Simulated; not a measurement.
# C₄H₁₀AlGaSe: a spread of methods and bases, part 2 of 2

Gaussian basis; the settings change from run to run. The steps go on from the part before.

### Step 9. BCCD(T)/def2-mTZVP

Options: charge +1, multiplicity 2, restricted open-shell orbitals, atoms shaken by 0.03 Å.

Contents of in.yaml:

```yaml
crystal:
  periodic: [false, false, false]
  atoms:
    - {symbol: C, position_ang: [-2.051436, -1.400048, 1.525254]}
    - {symbol: C, position_ang: [-1.089438, -0.685489, 0.985959]}
    - {symbol: Ga, position_ang: [0.182777, 0.669884, 1.699834]}
    - {symbol: C, position_ang: [-0.639664, -0.522922, -0.446895]}
    - {symbol: Al, position_ang: [1.208911, -1.205908, -0.295008]}
    - {symbol: Se, position_ang: [-0.652489, 1.426767, -0.572123]}
    - {symbol: C, position_ang: [0.820353, 1.916918, -1.854241]}
    - {symbol: H, position_ang: [-2.251434, -1.417571, 2.594956]}
    - {symbol: H, position_ang: [-2.718485, -2.022171, 0.803886]}
    - {symbol: H, position_ang: [1.582689, 0.049847, 0.990448]}
    - {symbol: H, position_ang: [0.501670, 1.618458, 2.908825]}
    - {symbol: H, position_ang: [-1.388980, -0.973594, -1.140634]}
    - {symbol: H, position_ang: [1.407254, -2.574660, 0.419533]}
    - {symbol: H, position_ang: [2.246108, -0.785670, -1.426498]}
    - {symbol: H, position_ang: [0.798833, 2.952454, -1.909334]}
    - {symbol: H, position_ang: [1.709864, 1.473508, -1.509752]}
    - {symbol: H, position_ang: [0.543437, 1.471842, -2.826526]}
basis:
  gaussian: {orbitals: def2-mTZVP}
total_charge: 1
magnetization: {spin_polarized: false, initial_magnetization: 1}
hamiltonian: {xc: {name: HF}}
correlation: {method: bccd_t}
```

Command:

```console
$ dft run in.yaml --threads 2 --pin off --events-out ev --progress --plain --max-ram 32768MiB --backend cuda --devices 0, --max-vram 18GiB
```

Log, cut to the lines that bear on the results:

```text
Functional definition: HF
  name "HF"
  cite "Fock, Z. Phys. 61, 126 (1930) doi:10.1007/BF01340294"
  parent pbe
[...]
1914 factors; integrals over basis functions are off by at most 1.1e-3 eV
[...]
mean field -128491.57027825 eV, -4721.9781130111 hartree, gradient 4.9e-6 eV, S^2 0.750000; 7 other end points of the search recorded, 0 dependent functions left out
[...]
determinant -128491.57027825 eV, -4721.9781130111 hartree, with singles and doubles -128519.91381257 eV, -4723.0197186854 hartree
determinant -128490.57734868 eV, -4721.9416235227 hartree, with singles and doubles -128519.21662538 eV, -4722.9940975288 hartree
27 core orbitals not correlated: weight in the atoms' cores, before any rotation towards them, 1.000 or more for the frozen orbitals, at most 0.000 for the correlated occupied ones
reference -128491.57027825 eV, -4721.9781130111 hartree; 29, 28 occupied and 144, 145 virtual orbitals, 1914 factors
second order -26.53972236 eV of doubles, -0.05394686 eV of singles
cycle   1  -28.26159952 eV  change    8.2e-2 eV  update   5.0e-2
[...]
cycle  19  -28.30063044 eV  change   -2.2e-5 eV  update   5.2e-5
perturbative correction -1.40397793 eV, -0.0515952373 hartree
Total energy: -128521.27488662 eV, -4723.0697372343 hartree
```

Wall time 26 s (1 × H100 (card shared with other runs) with 2 threads of AMD EPYC 7R13, shared host); peak host memory 1.7 GiB.

### Step 10. LC-wPBE/cc-pVDZ

Set apart from the defaults: multiplicity 3, high accuracy, the search for lower states set to off.

Contents of in.yaml:

```yaml
crystal:
  periodic: [false, false, false]
  atoms:
    - {symbol: C, position_ang: [-2.083761, -1.390643, 1.495885]}
    - {symbol: C, position_ang: [-1.111047, -0.634981, 0.994266]}
    - {symbol: Ga, position_ang: [0.190066, 0.657692, 1.718623]}
    - {symbol: C, position_ang: [-0.696307, -0.536636, -0.438221]}
    - {symbol: Al, position_ang: [1.218769, -1.196837, -0.302279]}
    - {symbol: Se, position_ang: [-0.685266, 1.432467, -0.617607]}
    - {symbol: C, position_ang: [0.771653, 1.876110, -1.827144]}
    - {symbol: H, position_ang: [-2.277793, -1.440768, 2.561205]}
    - {symbol: H, position_ang: [-2.716248, -2.005065, 0.857645]}
    - {symbol: H, position_ang: [1.595984, 0.035687, 0.993154]}
    - {symbol: H, position_ang: [0.494603, 1.635057, 2.884831]}
    - {symbol: H, position_ang: [-1.379627, -0.976732, -1.168826]}
    - {symbol: H, position_ang: [1.355528, -2.599937, 0.430485]}
    - {symbol: H, position_ang: [2.263177, -0.770979, -1.430825]}
    - {symbol: H, position_ang: [0.809492, 2.964555, -1.860639]}
    - {symbol: H, position_ang: [1.714397, 1.466580, -1.475825]}
    - {symbol: H, position_ang: [0.536390, 1.484410, -2.814738]}
basis:
  gaussian: {orbitals: cc-pVDZ}
magnetization: {spin_polarized: true, initial_magnetization: 2}
hamiltonian: {xc: {name: LC-wPBE}}
accuracy: high
scf: {lower_state_search: off}
```

Command:

```console
$ dft run in.yaml --threads 2 --pin off --events-out ev --progress --plain --max-ram 32768MiB --backend cpu
```

Log, cut to the lines that bear on the results:

```text
Functional definition: LC-wPBE
  name "LC-wPBE"
  cite "Vydrov & Scuseria, J. Chem. Phys. 125, 234109 (2006) doi:10.1063/1.2409292"
  cite "Heyd & Scuseria, J. Chem. Phys. 120, 7274 (2004) doi:10.1063/1.1668634"
  cite "Ernzerhof & Perdew, J. Chem. Phys. 109, 3313 (1998) doi:10.1063/1.476928"
  cite "Perdew, Burke & Ernzerhof, Phys. Rev. Lett. 77, 3865 (1996) doi:10.1103/PhysRevLett.77.3865"
  parent pbe
[...]
4302 factors; integrals over basis functions are off by at most 5.5e-9 eV
982 factors; integrals over basis functions are off by at most 2.4e-9 eV
[...]
mean field -128608.16274740 eV, -4726.2628072234 hartree, gradient 8.2e-8 eV, S^2 2.011470; 0 other end points of the search recorded, 0 dependent functions left out
reference -128608.16274740 eV, -4726.2628072235 hartree; 57, 55 occupied and 121, 123 virtual orbitals, 4302 factors
Total energy: -128608.16274740 eV, -4726.2628072235 hartree
Checks for a lower state left out: stability, starts, cluster_reference, orbital_swaps, neighbouring_geometries, increment
```

It took 35 s on 2 threads of AMD EPYC 7R13, shared host; peak memory 1.2 GiB.

⟨S²⟩ 2.011.

### Step 11. The runs in one table

```tsv
level	charge	multiplicity	geometry	functions	energy (eV)	time
wPBEh/6-31G	0	1	relaxed	127	-128590.857	15 s
wB97X-V/def2-mTZVP	0	1	shaken	200	-128614.207	31 s
r2SCAN0/aug-pcseg-2	1	2	shaken	582	-129647.511	36 s
LC-wPBE/def2-SVPD	0	1	relaxed	263	-128594.272	15 s
wB97M-V/STO-3G	0	1	relaxed	75	-127167.352	72 s
LC-wPBE/def2-SVP	0	1	relaxed	188	-128593.873	9 s
wB97X-V/x2c-TZVPPall	0	1	relaxed	402	-129926.294	21 s
BCCD(T)/def2-mTZVP	1	2	shaken	200	-128521.275	26 s
LC-wPBE/cc-pVDZ	0	3	relaxed	178	-128608.163	35 s
```

### Step 12. Summary of results

What follows sums up all 2 parts.

| quantity | value |
| --- | --- |
| runs | 9 |
| quickest | LC-wPBE/def2-SVP, 9 s |
| slowest | wB97M-V/STO-3G, 72 s |
| spread of total energies, same state and geometry | 2758.9 eV |
| dipole, same state and geometry | 2.77 to 2.77 D |

**Reading.** Run time spans a factor of 8, from LC-wPBE/def2-SVP to wB97M-V/STO-3G. The jobs differ in tasks and options as well as level. Total energies at one charge and spin differ by 2759 eV between levels, so only differences within one level mean anything. Some of these runs are scalar-relativistic and others not, which shifts the totals of all-electron atoms past neon by several eV an atom and more; core potentials, where a basis has them, take the core out of the total altogether. At the PBE0-D4/def2-TZVP geometry and in the same state, the sound runs without point charges leave forces up to 0.70 eV/Å (LC-wPBE/def2-SVP), against 12.4 eV/Å where the atoms were moved.
